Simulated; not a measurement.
**GaP: a line through an energy map**

Aim: follow the energy of GaP (P6_3mc, No. 186; 4 atoms in the cell) along one coordinate, lattice constant c, with the other held at lattice constant a (and b) = 3.804 Å.

Program: an electronic-structure code. Level of theory: DFT PBE, scalar-relativistic, plane waves, PAW. These are calculated values, not measurements.

20 further runs of the same task are left out: 20 set aside as unsound or not needed.

## (1) Starting point

The structure is hexagonal, space group P6_3mc (No. 186). The conventional cell has a = 3.881 Å, b = 3.881 Å, c = 6.394 Å, α = 90.00°, β = 90.00°, γ = 120.00°. Ga (site symmetry 3m) is surrounded by 4 P at 2.38 to 2.39 Å. Around P (site symmetry 3m) lie 4 Ga at 2.38 to 2.39 Å.

Structure file:

```
CELL_PARAMETERS angstrom
3.88149 0.00000 0.00000
-1.94075 3.36147 0.00000
0.00000 0.00000 6.39427
ATOMIC_POSITIONS crystal
Ga 0.66667 0.33333 0.49995
Ga 0.33333 0.66667 0.99995
P 0.66667 0.33333 0.87405
P 0.33333 0.66667 0.37405
```

It goes back to an entry of the Materials Project, which need not be the stable form.

This cell was relaxed beforehand with the same method: volume 20.86 Å³/atom, gap on the mesh 1.29 eV.

## (2) The scan

The energy is mapped over the lattice constants a and c of the conventional cell.

First coordinate, lattice constant a (and b): 7 values from 3.765 to 3.998 Å. Second coordinate, lattice constant c: 7 values from 5.627 to 7.162 Å.

Nothing else is relaxed (fractional coordinates fixed). Energies count from the relaxed crystal. Points are written as (first, second).

## (3) Point (3.804 Å, 5.627 Å)

input.yaml reads:

```yaml
crystal:
  lattice:
    - [3.8039, 0.0, 0.0]
    - [-1.90195, 3.2942740335, 0.0]
    - [0.0, 0.0, 5.627]
  atoms:
    - { symbol: Ga, position: [0.6666666667, 0.3333333333, 0.4999502684] }
    - { symbol: Ga, position: [0.3333333333, 0.6666666667, 0.9999502684] }
    - { symbol: P, position: [0.6666666667, 0.3333333333, 0.8740497316] }
    - { symbol: P, position: [0.3333333333, 0.6666666667, 0.3740497316] }
basis:
  ecutwfc: 420
kpoints:
  mp_grid: { grid: [9, 9, 4] }
hamiltonian:
  xc: pbe
  pseudopotentials: { kind: paw, paw: { folder: soft_1 } }
scf:
  occupations: { method: gaussian, width: 0.05 }
output:
  forces: true
  stress: true
  eigenvalues: true
```

On the command line:

```bash
> dft run input.yaml --threads 1 --pin off --max-ram 2048MiB --backend cpu --events-out ev --progress --plain --runs-dir out
```

Standard output:

```text
Warning: RAYON_NUM_THREADS=1 ignored (pool sized by the plan → 1); use --threads N
Engine: dft, aarch64-unknown-linux-gnu
Pseudopotentials: kind: paw
Pseudopotential: Ga, paw, valence charge 13, recommended cutoff 420 eV (normal), <dir>
Pseudopotential: P, paw, valence charge 5, recommended cutoff 420 eV (normal), <dir>
Functional definition: PBE
  parameter kappa = 0.804
  parameter beta = 0.06672455060314922
  exchange = pbe_x(kappa = kappa, mu = beta*pi^2/3)
  correlation = pbe_c(beta = beta)
Crystal: 4 atoms, lattice volume = 70.512 Å³
Basis set: ecut = 420 eV, 1387 PW (Γ), exchange–correlation on 54×54×80 points (8 copies of the dense FFT grid, shifted against one another)
Bands: 22, of which v1, the nominal top of the filled ones, is band 18 counted from 1 (17 counted from 0)
Symmetry: 12 space group operations
Space group: P63mc (ITA 186), of the structure as read, at distance tolerance 4.1e-5 Å
k-points: 36 of 324 (time reversal used)
Non-local potential: Ga, projectors of the file, l = 0: 2, l = 1: 2, l = 2: 3, l = 3: 1
Non-local potential: P, projectors of the file, l = 0: 2, l = 1: 2, l = 2: 1
PAW form: soft (Blöchl's): semilocal exchange-correlation on the pseudo side does not see the compensation charge
PAW one-centre angular grid: Ga, 590 points (default); XC on 64 Gauss nodes
PAW one-centre angular grid: P, 110 points (default); XC on 64 Gauss nodes
Initial density: superposition of atomic densities (chi_scale 0.1, normalization cell, long waves kept (reshape's long-wave potential 0.00 eV rms))
Initial wavefunctions: pseudopotential atomic-orbital guess
Functional: x = pbe(κ = 0.804, μ = 0.2195149727645171), c = pbe(β = 0.06672455060314922)
SCF iter   1: F=—  HF=-9078.324167 eV  |F-HF|=—  |Δ(HF+E_count)|=         —  Δρ=5.25e-2  dr2=1.78e0  ethr=3.10e-3  ⟨swp⟩=6.8  Hψ=4180  notcnv=0
preconditioner: auto → Resta (q_TF=auto, 2.439 Å⁻¹)  ε∞=4.5  [insulator: Δε(μ)=0.959 eV  Ē_g=14.195 eV  σ=0.050 eV  W_gap=1.00  n_scr=22 (ndim 8)  ℏωp=26.5 eV  f_vac=0.000  D(μ)=0.00/eV (n_scr^D=0)  ε∞_Penn≈4.5]
SCF iter   2: F=—  HF=-9077.960693 eV  |F-HF|=—  |Δ(HF+E_count)|=   3.63e-1  Δρ=3.02e-2  dr2=5.25e-1  ethr=3.10e-3  ⟨swp⟩=3.0  Hψ=1479  notcnv=0
SCF iter   3: F=—  HF=-9077.888875 eV  |F-HF|=—  |Δ(HF+E_count)|=   7.18e-2  Δρ=6.83e-3  dr2=2.96e-2  ethr=1.46e-3  ⟨swp⟩=2.9  Hψ=1583  notcnv=0
SCF iter   4: F=—  HF=-9077.867864 eV  |F-HF|=—  |Δ(HF+E_count)|=   2.10e-2  Δρ=2.82e-3  dr2=8.42e-3  ethr=8.21e-5  ⟨swp⟩=2.3  Hψ=1595  notcnv=0
SCF iter   5: F=—  HF=-9077.869114 eV  |F-HF|=—  |Δ(HF+E_count)|=   1.25e-3  Δρ=1.06e-3  dr2=9.86e-4  ethr=2.34e-5  ⟨swp⟩=2.1  Hψ=1561  notcnv=0
SCF iter   6: F=—  HF=-9077.870396 eV  |F-HF|=—  |Δ(HF+E_count)|=   1.28e-3  Δρ=1.68e-4  dr2=2.91e-5  ethr=2.74e-6  ⟨swp⟩=2.6  Hψ=1341  notcnv=0
SCF iter   7: F=—  HF=-9077.870444 eV  |F-HF|=—  |Δ(HF+E_count)|=   4.80e-5  Δρ=4.42e-5  dr2=1.30e-6  ethr=8.09e-8  ⟨swp⟩=2.9  Hψ=1607  notcnv=0
SCF iter   8: F=-9077.870448 eV  HF=-9077.870448 eV  |F-HF|=3.56e-8  |Δ(HF+E_count)|=   3.91e-6  Δρ=7.08e-6  dr2=3.39e-8  ethr=2.78e-10  ⟨swp⟩=5.9  Hψ=4646  notcnv=0
SCF 1 converged in 8 iterations: F = -9077.870448 eV  dr2 = 3.39e-8
SCF converged after 8 iterations
Free energy (F): -9077.870448 eV
Harris-Foulkes:  -9077.870448 eV  (|F-HF|=3.56e-8)
Internal energy: -9077.870448 eV  (E = F + TS)
E sigma→0 (E₀):  -9077.870448 eV
Fermi energy:    9.294671 eV
--- Per-component energies (eV) ---
  E_band       = -64.244819
  E_kinetic    = 372.425550
  E_local      = -3186.116191  (includes V_loc(G=0)·N_el)
  E_nonlocal   = -118.861011
  E_hartree    = 1969.679728
  E_xc         = -277.782176
  E_vxc        = -240.998398  (∫ρ·V_xc dr)
  E_paw        = -5099.827335  (= ΣΔE_a)
  E_vpaw       = -830.050073  (= ΣTr[D̂ρ^β])
  E_aug_tail   = -0.000390  (compensation charges beyond the density's cutoff)
  E_ewald      = -2737.388624
  E_smearing   = -0.000000  (= −TS)
  E_closure    = -0.000000  (closes the sum)
  Σ components = -9077.870448   (vs F -9077.870448, Δ=0.00e0)
--- Forces (eV/Å), atoms counted from 1 ---
  atom   1  Ga     0.00000000     0.00000000    -2.24828136
  atom   2  Ga     0.00000000    -0.00000000    -2.24828136
  atom   3  P     -0.00000000     0.00000000     2.24829648
  atom   4  P     -0.00000000     0.00000000     2.24829648
  max |Σ_I F_I| component: 3.02e-5 eV/Å
--- Stress (GPa, compression-positive) ---
        9.011712       0.000000      -0.000000
       -0.000000       9.011712       0.000000
       -0.000000       0.000000      46.369710
  P = ⅓ Tr σ = 21.4644 GPa (214.644 kbar)
--- Band table (eV; the first three rows and the last of 36) ---
  k-point 0: bands = ["-6.1665", "-6.0163", "-5.9045", "-5.9045", "-5.8649", "-5.8649", "-5.8071", "-5.8071", "-5.7669", "-5.7669", "-4.6923", "-1.4035", "1.3558", "6.9452", "6.9452", "8.9910", "8.9910", "8.9927", "9.5932", "12.0270", "12.0640", "12.0640"]
  k-point 1: bands = ["-6.1439", "-6.0374", "-5.9018", "-5.9018", "-5.8738", "-5.8738", "-5.7983", "-5.7983", "-5.7699", "-5.7699", "-4.4168", "-2.3644", "2.7421", "7.1723", "7.1723", "7.6082", "8.5817", "8.5817", "9.8972", "12.1006", "12.3065", "12.3065"]
  k-point 2: bands = ["-6.0901", "-6.0901", "-5.8907", "-5.8907", "-5.8907", "-5.8907", "-5.7814", "-5.7814", "-5.7814", "-5.7814", "-3.6072", "-3.6072", "5.1704", "5.1704", "7.7949", "7.7949", "7.7949", "7.7949", "10.8271", "10.8271", "13.0211", "13.0211"]
  k-point 35: bands = ["-6.1121", "-6.1121", "-5.8845", "-5.8845", "-5.8580", "-5.8580", "-5.7984", "-5.7984", "-5.7858", "-5.7858", "-1.4657", "-1.4657", "1.5829", "1.5829", "4.4125", "4.4125", "7.4685", "7.4685", "12.3934", "12.3934", "14.4683", "14.4683"]
```

Run time: 13 s. Hardware: 1 thread of Arm Neoverse N1, shared host; peak memory 0.34 GiB.

Energy on the map's scale: 305 meV/atom.

## (4) The run at (3.804 Å, 5.883 Å)

Changes to input.yaml since step 3:

```diff
@@ -4,3 +4,3 @@
     - [-1.90195, 3.2942740335, 0.0]
-    - [0.0, 0.0, 5.627]
+    - [0.0, 0.0, 5.8827]
   atoms:
```

On the command line:

```bash
> dft run input.yaml --threads 1 --pin off --max-ram 2048MiB --backend cpu --events-out ev --progress --plain --runs-dir out
```

Standard output:

```text
Warning: RAYON_NUM_THREADS=1 ignored (pool sized by the plan → 1); use --threads N
[... 9 set-up lines as earlier in the session ...]
Crystal: 4 atoms, lattice volume = 73.717 Å³
Basis set: ecut = 420 eV, 1459 PW (Γ), exchange–correlation on 54×54×80 points (8 copies of the dense FFT grid, shifted against one another)
Bands: 22, of which v1, the nominal top of the filled ones, is band 18 counted from 1 (17 counted from 0)
[... 1 set-up line as earlier in the session ...]
Space group: P63mc (ITA 186), of the structure as read, at distance tolerance 4.2e-5 Å
k-points: 36 of 324 (time reversal used)
[... 8 set-up lines as earlier in the session ...]
SCF iter   1: F=—  HF=-9078.961001 eV  |F-HF|=—  |Δ(HF+E_count)|=         —  Δρ=5.03e-2  dr2=1.60e0  ethr=3.10e-3  ⟨swp⟩=6.9  Hψ=4212  notcnv=0
preconditioner: auto → Resta (q_TF=auto, 2.421 Å⁻¹)  ε∞=4.4  [insulator: Δε(μ)=1.289 eV  Ē_g=14.063 eV  σ=0.050 eV  W_gap=1.00  n_scr=22 (ndim 8)  ℏωp=25.9 eV  f_vac=0.000  D(μ)=0.00/eV (n_scr^D=0)  ε∞_Penn≈4.4]
SCF iter   2: F=—  HF=-9078.651471 eV  |F-HF|=—  |Δ(HF+E_count)|=   3.10e-1  Δρ=2.88e-2  dr2=4.75e-1  ethr=3.10e-3  ⟨swp⟩=2.8  Hψ=1415  notcnv=0
SCF iter   3: F=—  HF=-9078.590958 eV  |F-HF|=—  |Δ(HF+E_count)|=   6.05e-2  Δρ=6.03e-3  dr2=2.59e-2  ethr=1.32e-3  ⟨swp⟩=3.0  Hψ=1586  notcnv=0
SCF iter   4: F=—  HF=-9078.574844 eV  |F-HF|=—  |Δ(HF+E_count)|=   1.61e-2  Δρ=2.56e-3  dr2=7.29e-3  ethr=7.18e-5  ⟨swp⟩=2.0  Hψ=1585  notcnv=0
SCF iter   5: F=—  HF=-9078.575771 eV  |F-HF|=—  |Δ(HF+E_count)|=   9.27e-4  Δρ=1.01e-3  dr2=9.07e-4  ethr=2.02e-5  ⟨swp⟩=2.0  Hψ=1578  notcnv=0
SCF iter   6: F=—  HF=-9078.577020 eV  |F-HF|=—  |Δ(HF+E_count)|=   1.25e-3  Δρ=1.45e-4  dr2=2.28e-5  ethr=2.52e-6  ⟨swp⟩=3.0  Hψ=1462  notcnv=0
SCF iter   7: F=—  HF=-9078.577079 eV  |F-HF|=—  |Δ(HF+E_count)|=   5.91e-5  Δρ=4.45e-5  dr2=1.32e-6  ethr=6.34e-8  ⟨swp⟩=2.6  Hψ=1436  notcnv=0
SCF iter   8: F=-9078.577083 eV  HF=-9078.577083 eV  |F-HF|=7.23e-8  |Δ(HF+E_count)|=   4.24e-6  Δρ=6.84e-6  dr2=3.51e-8  ethr=2.78e-10  ⟨swp⟩=5.9  Hψ=4501  notcnv=0
SCF 1 converged in 8 iterations: F = -9078.577083 eV  dr2 = 3.51e-8
SCF converged after 8 iterations
Free energy (F): -9078.577083 eV
Harris-Foulkes:  -9078.577083 eV  (|F-HF|=7.23e-8)
Internal energy: -9078.577083 eV  (E = F + TS)
E sigma→0 (E₀):  -9078.577083 eV
Fermi energy:    8.866686 eV
--- Per-component energies (eV) ---
  E_band       = -81.519671
  E_kinetic    = 368.509202
  E_local      = -3236.846053  (includes V_loc(G=0)·N_el)
  E_nonlocal   = -119.266160
  E_hartree    = 1987.904205
  E_xc         = -275.970550
  E_vxc        = -238.651895  (∫ρ·V_xc dr)
  E_paw        = -5100.333985  (= ΣΔE_a)
  E_vpaw       = -831.072413  (= ΣTr[D̂ρ^β])
  E_aug_tail   = -0.000404  (compensation charges beyond the density's cutoff)
  E_ewald      = -2702.573338
  E_smearing   = -0.000000  (= −TS)
  E_closure    = -0.000000  (closes the sum)
  Σ components = -9078.577083   (vs F -9078.577083, Δ=0.00e0)
--- Forces (eV/Å), atoms counted from 1 ---
  atom   1  Ga    -0.00000000    -0.00000000    -0.98521534
  atom   2  Ga    -0.00000000     0.00000000    -0.98521534
  atom   3  P     -0.00000000     0.00000000     0.98523817
  atom   4  P      0.00000000    -0.00000000     0.98523817
  max |Σ_I F_I| component: 4.57e-5 eV/Å
--- Stress (GPa, compression-positive) ---
        7.336272       0.000000       0.000000
        0.000000       7.336272       0.000000
        0.000000       0.000000      25.514750
  P = ⅓ Tr σ = 13.3958 GPa (133.958 kbar)
--- Band table (eV; the first three rows and the last of 36) ---
  k-point 0: bands = ["-6.5841", "-6.4507", "-6.4036", "-6.4036", "-6.3778", "-6.3778", "-6.3080", "-6.3080", "-6.2737", "-6.2737", "-4.9431", "-2.1471", "1.0336", "6.6674", "6.6674", "8.3310", "8.3783", "8.3783", "9.3533", "11.1355", "11.6873", "11.6873"]
  k-point 1: bands = ["-6.5658", "-6.4722", "-6.4014", "-6.4014", "-6.3831", "-6.3831", "-6.3015", "-6.3015", "-6.2773", "-6.2773", "-4.6924", "-2.8992", "2.1942", "6.8375", "6.8615", "6.8615", "8.0448", "8.0448", "9.6125", "11.4003", "11.9252", "11.9252"]
  k-point 2: bands = ["-6.5204", "-6.5204", "-6.3937", "-6.3937", "-6.3937", "-6.3937", "-6.2880", "-6.2880", "-6.2880", "-6.2880", "-3.9694", "-3.9694", "4.4289", "4.4289", "7.3895", "7.3895", "7.3895", "7.3895", "10.3848", "10.3848", "12.5804", "12.5804"]
  k-point 35: bands = ["-6.5568", "-6.5568", "-6.3767", "-6.3767", "-6.3596", "-6.3596", "-6.2971", "-6.2971", "-6.2947", "-6.2947", "-1.8350", "-1.8350", "1.2230", "1.2230", "3.9999", "3.9999", "6.7034", "6.7034", "11.3852", "11.3852", "13.5572", "13.5572"]
```

It took 13 s on 1 thread of Arm Neoverse N1, shared host; peak memory 0.35 GiB.

Energy on the map's scale: 129 meV/atom.

## (5) Point (3.804 Å, 6.650 Å)

Changes to input.yaml since step 4:

```diff
@@ -4,3 +4,3 @@
     - [-1.90195, 3.2942740335, 0.0]
-    - [0.0, 0.0, 5.8827]
+    - [0.0, 0.0, 6.65]
   atoms:
```

On the command line:

```bash
> dft run input.yaml --threads 1 --pin off --max-ram 2048MiB --backend cpu --events-out ev --progress --plain --runs-dir out
```

Standard output:

```text
Warning: RAYON_NUM_THREADS=1 ignored (pool sized by the plan → 1); use --threads N
[... 9 set-up lines as earlier in the session ...]
Crystal: 4 atoms, lattice volume = 83.332 Å³
Basis set: ecut = 420 eV, 1631 PW (Γ), exchange–correlation on 54×54×90 points (8 copies of the dense FFT grid, shifted against one another)
Bands: 22, of which v1, the nominal top of the filled ones, is band 18 counted from 1 (17 counted from 0)
[... 1 set-up line as earlier in the session ...]
Space group: P63mc (ITA 186), of the structure as read, at distance tolerance 4.4e-5 Å
k-points: 36 of 324 (time reversal used)
[... 8 set-up lines as earlier in the session ...]
SCF iter   1: F=—  HF=-9079.296951 eV  |F-HF|=—  |Δ(HF+E_count)|=         —  Δρ=4.57e-2  dr2=1.42e0  ethr=3.10e-3  ⟨swp⟩=6.8  Hψ=4160  notcnv=0
preconditioner: auto → Resta (q_TF=auto, 2.372 Å⁻¹)  ε∞=4.2  [insulator: Δε(μ)=1.532 eV  Ē_g=13.638 eV  σ=0.050 eV  W_gap=1.00  n_scr=22 (ndim 8)  ℏωp=24.4 eV  f_vac=0.000  D(μ)=0.00/eV (n_scr^D=0)  ε∞_Penn≈4.2]
SCF iter   2: F=—  HF=-9079.044356 eV  |F-HF|=—  |Δ(HF+E_count)|=   2.53e-1  Δρ=2.59e-2  dr2=4.07e-1  ethr=3.10e-3  ⟨swp⟩=2.0  Hψ=1224  notcnv=0
SCF iter   3: F=—  HF=-9078.997091 eV  |F-HF|=—  |Δ(HF+E_count)|=   4.73e-2  Δρ=4.77e-3  dr2=2.18e-2  ethr=1.13e-3  ⟨swp⟩=3.0  Hψ=1591  notcnv=0
SCF iter   4: F=—  HF=-9078.987803 eV  |F-HF|=—  |Δ(HF+E_count)|=   9.29e-3  Δρ=2.19e-3  dr2=5.86e-3  ethr=6.05e-5  ⟨swp⟩=2.0  Hψ=1585  notcnv=0
SCF iter   5: F=—  HF=-9078.987964 eV  |F-HF|=—  |Δ(HF+E_count)|=   1.61e-4  Δρ=9.25e-4  dr2=9.19e-4  ethr=1.63e-5  ⟨swp⟩=2.0  Hψ=1533  notcnv=0
SCF iter   6: F=—  HF=-9078.989184 eV  |F-HF|=—  |Δ(HF+E_count)|=   1.22e-3  Δρ=1.35e-4  dr2=2.16e-5  ethr=2.55e-6  ⟨swp⟩=2.0  Hψ=1095  notcnv=0
SCF iter   7: F=—  HF=-9078.989250 eV  |F-HF|=—  |Δ(HF+E_count)|=   6.58e-5  Δρ=3.59e-5  dr2=1.13e-6  ethr=6.01e-8  ⟨swp⟩=2.1  Hψ=1167  notcnv=0
SCF iter   8: F=-9078.989255 eV  HF=-9078.989255 eV  |F-HF|=7.39e-8  |Δ(HF+E_count)|=   4.44e-6  Δρ=6.15e-6  dr2=3.09e-8  ethr=2.78e-10  ⟨swp⟩=6.2  Hψ=4656  notcnv=0
SCF 1 converged in 8 iterations: F = -9078.989255 eV  dr2 = 3.09e-8
SCF converged after 8 iterations
Free energy (F): -9078.989255 eV
Harris-Foulkes:  -9078.989255 eV  (|F-HF|=7.39e-8)
Internal energy: -9078.989255 eV  (E = F + TS)
E sigma→0 (E₀):  -9078.989255 eV
Fermi energy:    7.497890 eV
--- Per-component energies (eV) ---
  E_band       = -127.677175
  E_kinetic    = 360.064423
  E_local      = -3397.626833  (includes V_loc(G=0)·N_el)
  E_nonlocal   = -120.413104
  E_hartree    = 2047.479482
  E_xc         = -271.914506
  E_vxc        = -233.302427  (∫ρ·V_xc dr)
  E_paw        = -5100.433481  (= ΣΔE_a)
  E_vpaw       = -831.358332  (= ΣTr[D̂ρ^β])
  E_aug_tail   = -0.000357  (compensation charges beyond the density's cutoff)
  E_ewald      = -2596.144879
  E_smearing   = -0.000000  (= −TS)
  E_closure    = -0.000000  (closes the sum)
  Σ components = -9078.989255   (vs F -9078.989255, Δ=0.00e0)
--- Forces (eV/Å), atoms counted from 1 ---
  atom   1  Ga     0.00000000     0.00000000     0.34281232
  atom   2  Ga     0.00000000    -0.00000000     0.34281232
  atom   3  P     -0.00000000    -0.00000000    -0.34283252
  atom   4  P      0.00000000     0.00000000    -0.34283252
  max |Σ_I F_I| component: 4.04e-5 eV/Å
--- Stress (GPa, compression-positive) ---
        3.777663       0.000000       0.000000
        0.000000       3.777663       0.000000
        0.000000       0.000000      -5.909289
  P = ⅓ Tr σ = 0.5487 GPa (5.487 kbar)
--- Band table (eV; the first three rows and the last of 36) ---
  k-point 0: bands = ["-7.8427", "-7.7857", "-7.7857", "-7.7816", "-7.7746", "-7.7746", "-7.7003", "-7.7003", "-7.6871", "-7.6871", "-5.5833", "-3.9357", "0.3104", "5.8899", "5.8899", "6.4693", "6.8645", "6.8645", "8.1299", "8.6596", "10.5527", "10.7600"]
  k-point 1: bands = ["-7.8343", "-7.7913", "-7.7842", "-7.7842", "-7.7764", "-7.7764", "-7.6982", "-7.6982", "-7.6888", "-7.6888", "-5.4128", "-4.2966", "1.0201", "4.7794", "6.0087", "6.0087", "6.6903", "6.6903", "8.8204", "9.4816", "10.6096", "10.9458"]
  k-point 2: bands = ["-7.8135", "-7.8135", "-7.7805", "-7.7805", "-7.7805", "-7.7805", "-7.6933", "-7.6933", "-7.6933", "-7.6933", "-4.9352", "-4.9352", "2.6845", "2.6845", "6.3230", "6.3230", "6.3230", "6.3230", "9.2605", "9.2605", "11.4252", "11.4252"]
  k-point 35: bands = ["-7.8776", "-7.8776", "-7.7549", "-7.7549", "-7.7359", "-7.7359", "-7.6952", "-7.6952", "-7.6945", "-7.6945", "-2.8140", "-2.8140", "0.2616", "0.2616", "2.9362", "2.9362", "4.9985", "4.9985", "8.9687", "8.9687", "11.3511", "11.3511"]
```

Run time: 13 s. Hardware: 1 thread of Arm Neoverse N1, shared host; peak memory 0.31 GiB.

On the map this point reads 26 meV/atom.

(Part 1 of 2 ends here.)
